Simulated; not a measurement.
**CH3NOSi: inputs that go wrong**

3 inputs were typed for CH3NOSi. Each is run as it stands; the log then has to tell whether the result can be used.

Computed with an electronic-structure code, Gaussian basis. Level: the settings change from run to run.

**1. The molecule**

An earlier PBE0-D4 in a triple-zeta def2 set relaxation fixed the geometry.

SMILES `O=C1N[SiH2]1`, 7 atoms, charge 0, spin multiplicity 1.

Atoms are counted from 1 here; the program's logs count them from 0.

Bond lengths: O1–C2 1.195 Å, C2–N3 1.356 Å, C2–Si4 1.871 Å, N3–Si4 1.741 Å, N3–H5 1.013 Å, Si4–H6 1.483 Å, Si4–H7 1.483 Å. Angles: O1–C2–N3 137.1°, O1–C2–Si4 159.9°, N3–C2–Si4 63.0°, C2–N3–Si4 73.1°, C2–N3–H5 130.4°, Si4–N3–H5 156.5°, C2–Si4–N3 43.9°, C2–Si4–H6 124.3°, C2–Si4–H7 124.3°, N3–Si4–H6 117.1°, N3–Si4–H7 117.1°, H6–Si4–H7 110.7°.

Geometry (Å):

```
atom    x (Å)    y (Å)    z (Å)
  O1  -1.1103  -1.9794   0.1193
  C2  -0.5284  -0.9388   0.0445
  N3   0.5289  -0.3455   0.6521
 Si4  -0.0718   0.7811  -0.5319
  H5   1.1361  -0.6819   1.3891
  H6  -0.6957   2.0273  -0.0235
  H7   0.8026   1.0693  -1.6952
```

**2. Attempt 1**

Contents of in.yaml:

```yaml
crystal:
  periodic: [false, false, false]
  atoms:
    - {symbol: O, position_ang: [-1.110295, -1.979368, 0.119265]}
    - {symbol: C, position_ang: [-0.528431, -0.938820, 0.044467]}
    - {symbol: N, position_ang: [0.528862, -0.345489, 0.652053]}
    - {symbol: Si, position_ang: [-0.071785, 0.781136, -0.531912]}
    - {symbol: H, position_ang: [1.136140, -0.681917, 1.389100]}
    - {symbol: H, position_ang: [-0.695742, 2.027291, -0.023465]}
    - {symbol: H, position_ang: [0.802551, 1.069266, -1.695208]}
basis:
  gaussian: {orbitals: cc-pVTZ-rifit}
total_charge: 1
magnetization: {spin_polarized: true, initial_magnetization: 1}
hamiltonian: {xc: {name: HSE06}, dispersion: d4}
accuracy: high
output: {forces: true}
```

The run is started by

```sh
$ dft run in.yaml --threads 2 --pin off --events-out ev --progress --plain --max-ram 4352MiB
```

What it wrote:

```text
Functional definition: HSE06
  name "HSE06"
  cite "Heyd, Scuseria & Ernzerhof, J. Chem. Phys. 118, 8207 (2003) doi:10.1063/1.1564060"
  cite "Krukau, Vydrov, Izmaylov & Scuseria, J. Chem. Phys. 125, 224106 (2006) doi:10.1063/1.2404663"
  cite "Heyd & Scuseria, J. Chem. Phys. 120, 7274 (2004) doi:10.1063/1.1668634"
  cite "Ernzerhof & Perdew, J. Chem. Phys. 109, 3313 (1998) doi:10.1063/1.476928"
  cite "Perdew, Burke & Ernzerhof, Phys. Rev. Lett. 77, 3865 (1996) doi:10.1103/PhysRevLett.77.3865"
  parent pbe
  parameter a = 0.25
  parameter omega = 0.11/bohr
  # The whole range is PBE's own exchange, as in plane waves. The composition of these papers is wPBEh.
  exchange = pbe_x - a*pbe_x_sr(omega) + a*exact_x_sr(omega)
  correlation = pbe_c
Error: with its integrals the run needs 8.25 GiB of memory, and 4.25 GiB are given
refused for memory
```

Run time: 1.1 s. Hardware: 2 threads of Arm Neoverse V2, shared host.

What is wrong: The program refused the input. The set cc-pVTZ-rifit is made for fitting, not for orbitals. It also asks for charge 1 and multiplicity 2, another species or state than the molecule above. The message speaks of memory, but more memory would only let a meaningless calculation run. Fix: name an orbital basis such as cc-pVTZ, and keep the fitting set for the fitting key, and set charge and spin to those of the species named.

**3. Attempt 2**

Contents of in.yaml:

```yaml
crystal:
  periodic: [false, false, false]
  atoms:
    - {symbol: O, position_ang: [-1.110295, -1.979368, 0.119265]}
    - {symbol: C, position_ang: [-0.528431, -0.938820, 0.044467]}
    - {symbol: N, position_ang: [0.528862, -0.345489, 0.652053]}
    - {symbol: Si, position_ang: [-0.071785, 0.781136, -0.531912]}
    - {symbol: H, position_ang: [1.136140, -0.681917, 1.389100]}
    - {symbol: H, position_ang: [-0.695742, 2.027291, -0.023465]}
    - {symbol: H, position_ang: [0.802551, 1.069266, -1.695208]}
basis:
  gaussian: {orbitals: aug-cc-pVDZ}
total_charge: 4
magnetization: {spin_polarized: true, initial_magnetization: 0}
hamiltonian: {xc: {name: PBEsol}, dispersion: d3bj}
output: {forces: true}
```

Launched as before.

What it wrote, cut to the lines that bear on the results:

```text
Functional definition: PBEsol
  name "PBEsol"
  cite "Perdew et al., Phys. Rev. Lett. 100, 136406 (2008) doi:10.1103/PhysRevLett.100.136406"
  cite "Perdew, Burke & Ernzerhof, Phys. Rev. Lett. 77, 3865 (1996) doi:10.1103/PhysRevLett.77.3865"
  parent pbesol
[...]
1144 factors; their error is unknown
[...]
mean field -12377.17667712 eV, -454.8528533326 hartree, gradient 3.4e-5 eV, S^2 0.461582; 7 other end points of the search recorded, 0 dependent functions left out
[...]
reference -12377.17672980 eV, -454.8528552683 hartree; 17, 17 occupied and 106, 106 virtual orbitals, 1144 factors
Total energy: -12377.22441123 eV, -454.8546075286 hartree
Atom 0 at    -1.110295    -1.979368     0.119265 Å, force    -0.911389     0.352639    -1.018907 eV/Å
Atom 1 at    -0.528431    -0.938820     0.044467 Å, force    -1.610667    -8.654945     3.516274 eV/Å
Atom 2 at     0.528862    -0.345489     0.652053 Å, force    -1.739281     3.068983    -3.317509 eV/Å
Atom 3 at    -0.071785     0.781136    -0.531912 Å, force     1.293055     2.309409    -0.164481 eV/Å
Atom 4 at     1.136140    -0.681917     1.389100 Å, force     2.633519    -1.981961     3.496021 eV/Å
Atom 5 at    -0.695742     2.027291    -0.023465 Å, force    -2.255040     4.001852     1.447152 eV/Å
Atom 6 at     0.802551     1.069266    -1.695208 Å, force     2.589803     0.904023    -3.958550 eV/Å
Dipole moment:     0.489694     1.336454    -0.326992 e Å
```

It took 6.5 s on 2 threads of Arm Neoverse V2, shared host.

Diagnosis: The run converged, but a converged run isn't a right one. The charge is far from anything that the molecule holds. It asks for charge +4; the species has 0. Its energy belongs to another ion. Cure: type the charge that the molecule really has.

**4. Attempt 3**

Contents of in.yaml:

```yaml
crystal:
  periodic: [false, false, false]
  atoms:
    - {symbol: O, position_ang: [-1.110295, -1.979368, 0.119265]}
    - {symbol: Xx, position_ang: [-0.528431, -0.938820, 0.044467]}
    - {symbol: N, position_ang: [0.528862, -0.345489, 0.652053]}
    - {symbol: Si, position_ang: [-0.071785, 0.781136, -0.531912]}
    - {symbol: H, position_ang: [1.136140, -0.681917, 1.389100]}
    - {symbol: H, position_ang: [-0.695742, 2.027291, -0.023465]}
    - {symbol: H, position_ang: [0.802551, 1.069266, -1.695208]}
basis:
  gaussian: {orbitals: def2-SVPD, fitting: {mean_field: cc-pVTZ-jkfit}}
magnetization: {spin_polarized: true, initial_magnetization: 0}
hamiltonian: {xc: {name: LC-wPBE}}
output: {forces: true}
```

Same command.

What it wrote:

```text
Error: YAML parse error: error: line 5 column 16: `Xx` is not an element symbol (H … Og, case-exact)
 --> <input>:5:16
  |
3 |   atoms:
4 |     - {symbol: O, position_ang: [-1.110295, -1.979368, 0.119265]}
5 |     - {symbol: Xx, position_ang: [-0.528431, -0.938820, 0.044467]}
  |                ^ `Xx` is not an element symbol (H … Og, case-exact)
6 |     - {symbol: N, position_ang: [0.528862, -0.345489, 0.652053]}
7 |     - {symbol: Si, position_ang: [-0.071785, 0.781136, -0.531912]}
  |
```

Run time: 0.05 s. Hardware: 2 threads of Arm Neoverse V2, shared host.

Diagnosis: The program refused the input. An element symbol is wrong. To mend it, correct the symbol.

**5. Summary**

```
attempt                level      ended                                                        cause    time
      1  HSE06/cc-pVTZ-rifit    refused  the set cc-pVTZ-rifit is made for fitting, not for orbitals   1.1 s
      2   PBEsol/aug-cc-pVDZ  converged      the charge is far from anything that the molecule holds   6.5 s
      3    LC-wPBE/def2-SVPD    refused                                   an element symbol is wrong  0.05 s
```

2 refused, 1 converged. A refusal costs next to no computing time. The dangerous case is the input that converges on a wrong geometry, charge, spin, basis or grid: often only a look at the input shows it.
